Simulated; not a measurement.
# Tm(OMe)3 (C₃H₉O₃Tm): the relaxed shape and its frontier levels

What does Tm(OMe)3 (C₃H₉O₃Tm) look like as a triplet, and where do its frontier electrons sit?

Program: an electronic-structure code, Gaussian basis. Level of theory: UKS PBE0-D4/def2-TZVP. These are calculated values, not measurements.

The runs, in order: relaxation at r2SCAN-D4/def2-SVP; a search for the lowest solution at PBE0-D4/def2-SVP; a single point at PBE0-D4/def2-TZVP.

## Step 1: The system as given

16 atoms, charge 0, spin multiplicity 3.

Atoms are counted from 1 here; the program's logs count them from 0.

Angles: O2–Tm1–C3 28.2°, O2–Tm1–O7 109.8°, O2–Tm1–C8 129.9°, O2–Tm1–O12 110.2°, O2–Tm1–C13 86.2°, C3–Tm1–O7 82.3°, C3–Tm1–C8 101.8°, C3–Tm1–O12 114.4°, C3–Tm1–C13 85.1°, O7–Tm1–C8 24.7°, O7–Tm1–O12 107.1°, O7–Tm1–C13 100.9°, C8–Tm1–O12 85.1°, C8–Tm1–C13 87.5°, O12–Tm1–C13 29.5°, Tm1–O2–C3 110.8°, Tm1–C3–O2 41.1°, Tm1–C3–H4 95.5° and more.

Tm takes a core potential in the def2 sets. No spin-orbit coupling is included.

The start is a GFN2-xTB geometry.

## Step 2: Optimising with r2SCAN-D4/def2-SVP

in.yaml reads:

```yaml
crystal:
  periodic: [false, false, false]
  atoms:
    - {symbol: Tm, position_ang: [0.531790, -0.600020, -1.203960]}
    - {symbol: O, position_ang: [2.017040, -0.949470, 0.010140]}
    - {symbol: C, position_ang: [2.207060, 0.127080, 0.884260]}
    - {symbol: H, position_ang: [2.653930, 0.995190, 0.365150]}
    - {symbol: H, position_ang: [2.891480, -0.183250, 1.686470]}
    - {symbol: H, position_ang: [1.245340, 0.437370, 1.356050]}
    - {symbol: O, position_ang: [0.045740, 1.283110, -1.123910]}
    - {symbol: C, position_ang: [-1.288590, 1.666200, -1.321920]}
    - {symbol: H, position_ang: [-1.506590, 1.815030, -2.392770]}
    - {symbol: H, position_ang: [-1.468490, 2.620180, -0.805890]}
    - {symbol: H, position_ang: [-1.985430, 0.910950, -0.906390]}
    - {symbol: O, position_ang: [-1.036030, -1.619590, -0.659840]}
    - {symbol: C, position_ang: [-1.061380, -1.623880, 0.738540]}
    - {symbol: H, position_ang: [-0.235420, -2.237270, 1.150990]}
    - {symbol: H, position_ang: [-2.012670, -2.057600, 1.078510]}
    - {symbol: H, position_ang: [-0.997800, -0.584040, 1.144570]}
basis:
  gaussian: {orbitals: def2-SVP}
magnetization: {spin_polarized: true, initial_magnetization: 2}
hamiltonian: {xc: r2scan, dispersion: d4}
scf: {lower_state_search: "off"}
output: {orbitals: {seedname: orbitals}}
relax: {f_tol: 0.03, max_steps: 70}
```

Started as:

```
$ dft run in.yaml --threads 4 --pin off --events-out ev --progress --plain --max-ram 6963MiB
```

The log of the run:

```text
Functional definition: r2SCAN
  name "r2SCAN"
  cite "Furness, Kaplan, Ning, Perdew & Sun, J. Phys. Chem. Lett. 11, 8208 (2020) doi:10.1021/acs.jpclett.0c02405"
  cite "Furness, Kaplan, Ning, Perdew & Sun, J. Phys. Chem. Lett. 11, 9248 (2020) doi:10.1021/acs.jpclett.0c03077"
  parent r2scan
  parameter k0 = 0.174
  parameter k1 = 0.065
  parameter a1 = 4.9479
  exchange = r2scan_x(k0 = k0, k1 = k1, a1 = a1)
  correlation = r2scan_c
these checks for a lower state are left out or cut short: stability, starts, cluster_reference, orbital_swaps, neighbouring_geometries, increment
2081 factors; their error is unknown
mean field evaluation 1: about -38235.7626 eV, gradient 7.2e2 eV
mean field evaluation 2: about -28700.8245 eV, gradient 2.3e3 eV
mean field evaluation 4: about -38078.5809 eV, gradient 7.2e2 eV
mean field evaluation 8: about -38911.6263 eV, gradient 2.7e1 eV
mean field evaluation 16: about -38920.2029 eV, gradient 1.4e0 eV
mean field evaluation 32: about -38920.3071 eV, gradient 1.1e-1 eV
mean field -38920.31028093 eV, -1430.2950216902 hartree, gradient 5.6e-6 eV, S^2 2.002849; 0 other end points of the search recorded, 0 dependent functions left out
the calculation of the forces begins
reference -38920.31033708 eV, -1430.2950237539 hartree; 47, 45 occupied and 163, 165 virtual orbitals, 2081 factors
relax step   1: F+E_penalty+E_count = -38920.40167803 eV  Δ(F+E_penalty+E_count) = +0.000e0 eV  max|allowed force component| = 2.444e0 eV/Å  Δτ_max = 0.0000 Å  (287 SCF iters, accepted)
these checks for a lower state are left out or cut short: stability, starts, cluster_reference, orbital_swaps, neighbouring_geometries, increment
2081 factors; their error is unknown
mean field evaluation 64: about -38920.7806 eV, gradient 1.7e-6 eV
mean field -38920.78056810 eV, -1430.3123044250 hartree, gradient 1.7e-6 eV, S^2 2.002554; 0 other end points of the search recorded, 0 dependent functions left out
the calculation of the forces begins
reference -38920.78062340 eV, -1430.3123064572 hartree; 47, 45 occupied and 163, 165 virtual orbitals, 2081 factors
relax step   2: F+E_penalty+E_count = -38920.86806429 eV  Δ(F+E_penalty+E_count) = -4.664e-1 eV  max|allowed force component| = 6.011e-1 eV/Å  Δτ_max = 0.1928 Å  (129 SCF iters, accepted)
these checks for a lower state are left out or cut short: stability, starts, cluster_reference, orbital_swaps, neighbouring_geometries, increment
2081 factors; their error is unknown
mean field -38920.95112491 eV, -1430.3185722723 hartree, gradient 9.4e-6 eV, S^2 2.002502; 0 other end points of the search recorded, 0 dependent functions left out
the calculation of the forces begins
reference -38920.95117853 eV, -1430.3185742429 hartree; 47, 45 occupied and 163, 165 virtual orbitals, 2081 factors
relax step   3: F+E_penalty+E_count = -38921.03708352 eV  Δ(F+E_penalty+E_count) = -1.690e-1 eV  max|allowed force component| = 6.992e-1 eV/Å  Δτ_max = 0.1948 Å  (94 SCF iters, accepted)
these checks for a lower state are left out or cut short: stability, starts, cluster_reference, orbital_swaps, neighbouring_geometries, increment
2081 factors; their error is unknown
mean field evaluation 96: about -38921.1525 eV, gradient 2.9e-6 eV
mean field -38921.15254471 eV, -1430.3259743135 hartree, gradient 2.9e-6 eV, S^2 2.002462; 0 other end points of the search recorded, 0 dependent functions left out
the calculation of the forces begins
reference -38921.15259616 eV, -1430.3259762041 hartree; 47, 45 occupied and 163, 165 virtual orbitals, 2081 factors
relax step   4: F+E_penalty+E_count = -38921.23602630 eV  Δ(F+E_penalty+E_count) = -1.989e-1 eV  max|allowed force component| = 4.134e-1 eV/Å  Δτ_max = 0.2000 Å  (96 SCF iters, accepted)
these checks for a lower state are left out or cut short: stability, starts, cluster_reference, orbital_swaps, neighbouring_geometries, increment
2081 factors; their error is unknown
mean field -38921.28164299 eV, -1430.3307185877 hartree, gradient 1.7e-6 eV, S^2 2.002407; 0 other end points of the search recorded, 0 dependent functions left out
the calculation of the forces begins
reference -38921.28169146 eV, -1430.3307203688 hartree; 47, 45 occupied and 163, 165 virtual orbitals, 2081 factors
relax step   5: F+E_penalty+E_count = -38921.36253601 eV  Δ(F+E_penalty+E_count) = -1.265e-1 eV  max|allowed force component| = 3.022e-1 eV/Å  Δτ_max = 0.2000 Å  (108 SCF iters, accepted)
these checks for a lower state are left out or cut short: stability, starts, cluster_reference, orbital_swaps, neighbouring_geometries, increment
2081 factors; their error is unknown
mean field evaluation 128: about -38921.3587 eV, gradient 6.4e-5 eV
mean field -38921.35868941 eV, -1430.3335499912 hartree, gradient 2.2e-6 eV, S^2 2.002340; 0 other end points of the search recorded, 0 dependent functions left out
the calculation of the forces begins
reference -38921.35873555 eV, -1430.3335516869 hartree; 47, 45 occupied and 163, 165 virtual orbitals, 2081 factors
relax step   6: F+E_penalty+E_count = -38921.43653618 eV  Δ(F+E_penalty+E_count) = -7.400e-2 eV  max|allowed force component| = 3.520e-1 eV/Å  Δτ_max = 0.1957 Å  (101 SCF iters, accepted)
these checks for a lower state are left out or cut short: stability, starts, cluster_reference, orbital_swaps, neighbouring_geometries, increment
2081 factors; their error is unknown
mean field -38921.40303831 eV, -1430.3351797835 hartree, gradient 2.4e-6 eV, S^2 2.002300; 0 other end points of the search recorded, 0 dependent functions left out
the calculation of the forces begins
reference -38921.40308265 eV, -1430.3351814128 hartree; 47, 45 occupied and 163, 165 virtual orbitals, 2081 factors
relax step   7: F+E_penalty+E_count = -38921.47872921 eV  Δ(F+E_penalty+E_count) = -4.219e-2 eV  max|allowed force component| = 3.996e-1 eV/Å  Δτ_max = 0.1921 Å  (110 SCF iters, accepted)
these checks for a lower state are left out or cut short: stability, starts, cluster_reference, orbital_swaps, neighbouring_geometries, increment
2081 factors; their error is unknown
mean field evaluation 160: about -38921.4557 eV, gradient 6.1e-2 eV
mean field -38921.45523303 eV, -1430.3370979038 hartree, gradient 2.0e-6 eV, S^2 2.002255; 0 other end points of the search recorded, 0 dependent functions left out
the calculation of the forces begins
reference -38921.45527653 eV, -1430.3370995025 hartree; 47, 45 occupied and 163, 165 virtual orbitals, 2081 factors
relax step   8: F+E_penalty+E_count = -38921.52893025 eV  Δ(F+E_penalty+E_count) = -5.020e-2 eV  max|allowed force component| = 5.399e-1 eV/Å  Δτ_max = 0.1952 Å  (152 SCF iters, accepted)
these checks for a lower state are left out or cut short: stability, starts, cluster_reference, orbital_swaps, neighbouring_geometries, increment
2081 factors; their error is unknown
mean field -38921.49600534 eV, -1430.3385962586 hartree, gradient 1.3e-6 eV, S^2 2.002234; 0 other end points of the search recorded, 0 dependent functions left out
the calculation of the forces begins
reference -38921.49604846 eV, -1430.3385978432 hartree; 47, 45 occupied and 163, 165 virtual orbitals, 2081 factors
relax step   9: F+E_penalty+E_count = -38921.56813057 eV  Δ(F+E_penalty+E_count) = -3.920e-2 eV  max|allowed force component| = 4.896e-1 eV/Å  Δτ_max = 0.1948 Å  (160 SCF iters, accepted)
these checks for a lower state are left out or cut short: stability, starts, cluster_reference, orbital_swaps, neighbouring_geometries, increment
2081 factors; their error is unknown
mean field evaluation 192: about -38921.1501 eV, gradient 7.9e0 eV
mean field -38921.55609558 eV, -1430.3408045341 hartree, gradient 3.3e-6 eV, S^2 2.002221; 0 other end points of the search recorded, 0 dependent functions left out
the calculation of the forces begins
reference -38921.55613843 eV, -1430.3408061092 hartree; 47, 45 occupied and 163, 165 virtual orbitals, 2081 factors
relax step  10: F+E_penalty+E_count = -38921.62690784 eV  Δ(F+E_penalty+E_count) = -5.878e-2 eV  max|allowed force component| = 6.226e-2 eV/Å  Δτ_max = 0.2000 Å  (100 SCF iters, accepted)
these checks for a lower state are left out or cut short: stability, starts, cluster_reference, orbital_swaps, neighbouring_geometries, increment
2081 factors; their error is unknown
mean field evaluation 224: about -38921.5850 eV, gradient 2.3e-2 eV
mean field -38921.58894412 eV, -1430.3420116958 hartree, gradient 2.2e-6 eV, S^2 2.002214; 0 other end points of the search recorded, 0 dependent functions left out
the calculation of the forces begins
reference -38921.58898712 eV, -1430.3420132763 hartree; 47, 45 occupied and 163, 165 virtual orbitals, 2081 factors
relax step  11: F+E_penalty+E_count = -38921.65833958 eV  Δ(F+E_penalty+E_count) = -3.143e-2 eV  max|allowed force component| = 2.123e-1 eV/Å  Δτ_max = 0.1950 Å  (217 SCF iters, accepted)
these checks for a lower state are left out or cut short: stability, starts, cluster_reference, orbital_swaps, neighbouring_geometries, increment
2081 factors; their error is unknown
mean field -38921.60603578 eV, -1430.3426398029 hartree, gradient 8.9e-7 eV, S^2 2.002098; 0 other end points of the search recorded, 0 dependent functions left out
the calculation of the forces begins
reference -38921.60607931 eV, -1430.3426414024 hartree; 47, 45 occupied and 163, 165 virtual orbitals, 2081 factors
relax step  12: F+E_penalty+E_count = -38921.67410648 eV  Δ(F+E_penalty+E_count) = -1.577e-2 eV  max|allowed force component| = 3.284e-1 eV/Å  Δτ_max = 0.1920 Å  (76 SCF iters, accepted)
these checks for a lower state are left out or cut short: stability, starts, cluster_reference, orbital_swaps, neighbouring_geometries, increment
2081 factors; their error is unknown
mean field evaluation 256: about -38921.6176 eV, gradient 1.1e-2 eV
mean field -38921.61759939 eV, -1430.3430647578 hartree, gradient 2.4e-6 eV, S^2 2.002076; 0 other end points of the search recorded, 0 dependent functions left out
the calculation of the forces begins
reference -38921.61764301 eV, -1430.3430663606 hartree; 47, 45 occupied and 163, 165 virtual orbitals, 2081 factors
relax step  13: F+E_penalty+E_count = -38921.68526954 eV  Δ(F+E_penalty+E_count) = -1.116e-2 eV  max|allowed force component| = 1.901e-1 eV/Å  Δτ_max = 0.0969 Å  (131 SCF iters, accepted)
these checks for a lower state are left out or cut short: stability, starts, cluster_reference, orbital_swaps, neighbouring_geometries, increment
2081 factors; their error is unknown
mean field -38921.63237954 eV, -1430.3436079181 hartree, gradient 1.3e-6 eV, S^2 2.002050; 0 other end points of the search recorded, 0 dependent functions left out
the calculation of the forces begins
reference -38921.63242301 eV, -1430.3436095155 hartree; 47, 45 occupied and 163, 165 virtual orbitals, 2081 factors
relax step  14: F+E_penalty+E_count = -38921.69971585 eV  Δ(F+E_penalty+E_count) = -1.445e-2 eV  max|allowed force component| = 1.880e-2 eV/Å  Δτ_max = 0.1161 Å  (76 SCF iters, accepted)
these checks for a lower state are left out or cut short: stability, starts, cluster_reference, orbital_swaps, neighbouring_geometries, increment
2081 factors; their error is unknown
mean field evaluation 288: about -38921.6355 eV, gradient 3.9e-1 eV
mean field -38921.63630141 eV, -1430.3437520440 hartree, gradient 3.8e-6 eV, S^2 2.002014; 0 other end points of the search recorded, 0 dependent functions left out
the calculation of the forces begins
reference -38921.63634488 eV, -1430.3437536418 hartree; 47, 45 occupied and 163, 165 virtual orbitals, 2081 factors
relax step  15: F+E_penalty+E_count = -38921.70308665 eV  Δ(F+E_penalty+E_count) = -3.371e-3 eV  max|allowed force component| = 1.966e-1 eV/Å  Δτ_max = 0.1587 Å  (66 SCF iters, accepted)
these checks for a lower state are left out or cut short: stability, starts, cluster_reference, orbital_swaps, neighbouring_geometries, increment
2081 factors; their error is unknown
mean field -38921.64058962 eV, -1430.3439096332 hartree, gradient 1.9e-6 eV, S^2 2.002005; 0 other end points of the search recorded, 0 dependent functions left out
the calculation of the forces begins
reference -38921.64063309 eV, -1430.3439112304 hartree; 47, 45 occupied and 163, 165 virtual orbitals, 2081 factors
relax step  16: F+E_penalty+E_count = -38921.70739621 eV  Δ(F+E_penalty+E_count) = -4.310e-3 eV  max|allowed force component| = 9.219e-2 eV/Å  Δτ_max = 0.0411 Å  (145 SCF iters, accepted)
these checks for a lower state are left out or cut short: stability, starts, cluster_reference, orbital_swaps, neighbouring_geometries, increment
2081 factors; their error is unknown
mean field evaluation 320: about -38921.6697 eV, gradient 2.2e0 eV
mean field -38921.64256926 eV, -1430.3439823834 hartree, gradient 2.8e-6 eV, S^2 2.001993; 0 other end points of the search recorded, 0 dependent functions left out
the calculation of the forces begins
reference -38921.64261269 eV, -1430.3439839795 hartree; 47, 45 occupied and 163, 165 virtual orbitals, 2081 factors
relax step  17: F+E_penalty+E_count = -38921.70922683 eV  Δ(F+E_penalty+E_count) = -1.831e-3 eV  max|allowed force component| = 3.681e-2 eV/Å  Δτ_max = 0.0559 Å  (112 SCF iters, accepted)
these checks for a lower state are left out or cut short: stability, starts, cluster_reference, orbital_swaps, neighbouring_geometries, increment
2081 factors; their error is unknown
mean field -38921.64412080 eV, -1430.3440394014 hartree, gradient 3.0e-6 eV, S^2 2.001974; 0 other end points of the search recorded, 0 dependent functions left out
the calculation of the forces begins
reference -38921.64416424 eV, -1430.3440409980 hartree; 47, 45 occupied and 163, 165 virtual orbitals, 2081 factors
relax step  18: F+E_penalty+E_count = -38921.71053476 eV  Δ(F+E_penalty+E_count) = -1.308e-3 eV  max|allowed force component| = 5.345e-2 eV/Å  Δτ_max = 0.1166 Å  (94 SCF iters, accepted)
these checks for a lower state are left out or cut short: stability, starts, cluster_reference, orbital_swaps, neighbouring_geometries, increment
2081 factors; their error is unknown
mean field evaluation 352: about -38921.6934 eV, gradient 1.3e0 eV
mean field -38921.64482479 eV, -1430.3440652728 hartree, gradient 2.4e-6 eV, S^2 2.001972; 0 other end points of the search recorded, 0 dependent functions left out
the calculation of the forces begins
reference -38921.64486822 eV, -1430.3440668686 hartree; 47, 45 occupied and 163, 165 virtual orbitals, 2081 factors
relax step  19: F+E_penalty+E_count = -38921.71123469 eV  Δ(F+E_penalty+E_count) = -6.999e-4 eV  max|allowed force component| = 2.702e-2 eV/Å  Δτ_max = 0.0348 Å  (90 SCF iters, accepted)
these checks for a lower state are left out or cut short: stability, starts, cluster_reference, orbital_swaps, neighbouring_geometries, increment
2081 factors; their error is unknown
mean field -38921.64539046 eV, -1430.3440860606 hartree, gradient 2.6e-6 eV, S^2 2.001968; 0 other end points of the search recorded, 0 dependent functions left out
the calculation of the forces begins
reference -38921.64543386 eV, -1430.3440876554 hartree; 47, 45 occupied and 163, 165 virtual orbitals, 2081 factors
relax step  20: F+E_penalty+E_count = -38921.71179541 eV  Δ(F+E_penalty+E_count) = -5.607e-4 eV  max|allowed force component| = 1.653e-2 eV/Å  Δτ_max = 0.0560 Å  (77 SCF iters, accepted)
these checks for a lower state are left out or cut short: stability, starts, cluster_reference, orbital_swaps, neighbouring_geometries, increment
2081 factors; their error is unknown
mean field evaluation 384: about -38921.6457 eV, gradient 6.5e-3 eV
mean field -38921.64567657 eV, -1430.3440965751 hartree, gradient 1.2e-6 eV, S^2 2.001965; 0 other end points of the search recorded, 0 dependent functions left out
the calculation of the forces begins
reference -38921.64571996 eV, -1430.3440981694 hartree; 47, 45 occupied and 163, 165 virtual orbitals, 2081 factors
relax step  21: F+E_penalty+E_count = -38921.71204592 eV  Δ(F+E_penalty+E_count) = -2.505e-4 eV  max|allowed force component| = 1.737e-2 eV/Å  Δτ_max = 0.0647 Å  (79 SCF iters, accepted)
Total energy: -38921.71208930 eV, -1430.3465371979 hartree
Atom 0 at     0.011106    -0.024435    -0.033605 Å, force    -0.003318     0.001582    -0.002083 eV/Å
Atom 1 at     1.901298     0.261540     0.545696 Å, force     0.017207     0.006050     0.007189 eV/Å
Atom 2 at     3.207533     0.475380     0.948872 Å, force    -0.009188    -0.009361     0.000582 eV/Å
Atom 3 at     3.698134     1.278217     0.361126 Å, force    -0.004350     0.000189     0.004697 eV/Å
Atom 4 at     3.830928    -0.435128     0.834258 Å, force    -0.007323     0.006578     0.003626 eV/Å
Atom 5 at     3.267899     0.773186     2.015958 Å, force    -0.000652    -0.003565    -0.017367 eV/Å
Atom 6 at    -0.878684     1.307797    -1.227278 Å, force    -0.006667     0.007749    -0.002183 eV/Å
Atom 7 at    -1.502361     2.237669    -2.039850 Å, force     0.008209    -0.003571    -0.010944 eV/Å
Atom 8 at    -1.306551     2.044390    -3.114643 Å, force    -0.005046     0.000338     0.013349 eV/Å
Atom 9 at    -1.154773     3.270557    -1.832139 Å, force    -0.003541    -0.007866     0.003063 eV/Å
Atom 10 at    -2.604025     2.233816    -1.908019 Å, force     0.011373    -0.002575     0.001766 eV/Å
Atom 11 at    -1.007516    -1.610217     0.628690 Å, force    -0.010079    -0.014659     0.008138 eV/Å
Atom 12 at    -1.707778    -2.706904     1.099249 Å, force     0.000287     0.009462    -0.003664 eV/Å
Atom 13 at    -1.031706    -3.500669     1.478039 Å, force    -0.000493     0.004798     0.001443 eV/Å
Atom 14 at    -2.336261    -3.168006     0.309818 Å, force     0.003329     0.008117     0.005711 eV/Å
Atom 15 at    -2.387264    -2.437203     1.933829 Å, force     0.010251    -0.003266    -0.013323 eV/Å
Dipole moment:     0.006422    -0.008051    -0.012728 e Å
Checks for a lower state left out: stability, starts, cluster_reference, orbital_swaps, neighbouring_geometries, increment
```

Run time: 30 min. Hardware: 4 threads of Arm Neoverse V2, shared host; peak memory 1.1 GiB.

The steps of the relaxation:

| step | energy from step 1 (eV) | largest force component (eV/Å) |
| --- | --- | --- |
| 1 | 0.0000 | 2.4441 |
| 2 | -0.4664 | 0.6011 |
| 3 | -0.6354 | 0.6992 |
| 4 | -0.8343 | 0.4134 |
| 5 | -0.9609 | 0.3021 |
| 6 | -1.0349 | 0.3520 |
| 7 | -1.0771 | 0.3996 |
| 8 | -1.1273 | 0.5399 |
| 9 | -1.1665 | 0.4896 |
| 10 | -1.2252 | 0.0623 |
| 11 | -1.2567 | 0.2123 |
| 12 | -1.2724 | 0.3284 |
| 13 | -1.2836 | 0.1901 |
| 14 | -1.2980 | 0.0188 |
| 15 | -1.3014 | 0.1966 |
| 16 | -1.3057 | 0.0922 |
| 17 | -1.3075 | 0.0368 |
| 18 | -1.3089 | 0.0534 |
| 19 | -1.3096 | 0.0270 |
| 20 | -1.3101 | 0.0165 |
| 21 | -1.3104 | 0.0174 |

The force was under the threshold of 0.03 eV/Å already at step 14, but the program went on to step 21.

Close pairs (by a distance rule), those that changed most:

| bond | before (Å) | after (Å) | change (Å) |
| --- | --- | --- | --- |
| Tm1–H16 | 2.803 | 3.930 | +1.127 |
| Tm1–C13 | 2.713 | 3.381 | +0.668 |
| Tm1–C3 | 2.774 | 3.381 | +0.607 |
| Tm1–C8 | 2.909 | 3.381 | +0.472 |
| Tm1–O7 | 1.946 | 1.998 | +0.051 |
| Tm1–O12 | 1.948 | 1.998 | +0.050 |
| Tm1–O2 | 1.950 | 1.998 | +0.048 |
| O7–C8 | 1.402 | 1.383 | -0.019 |

Contacts that opened: Tm1–C3 2.77 to 3.38 Å, Tm1–C8 2.91 to 3.38 Å, Tm1–C13 2.71 to 3.38 Å.

Bonds by kind at the end (by distance):

| bond | count | shortest (Å) | longest (Å) |
| --- | --- | --- | --- |
| O–Tm | 3 | 1.998 | 1.998 |
| C–O | 3 | 1.383 | 1.384 |
| C–H | 9 | 1.109 | 1.110 |

[end of part 1 of 2]
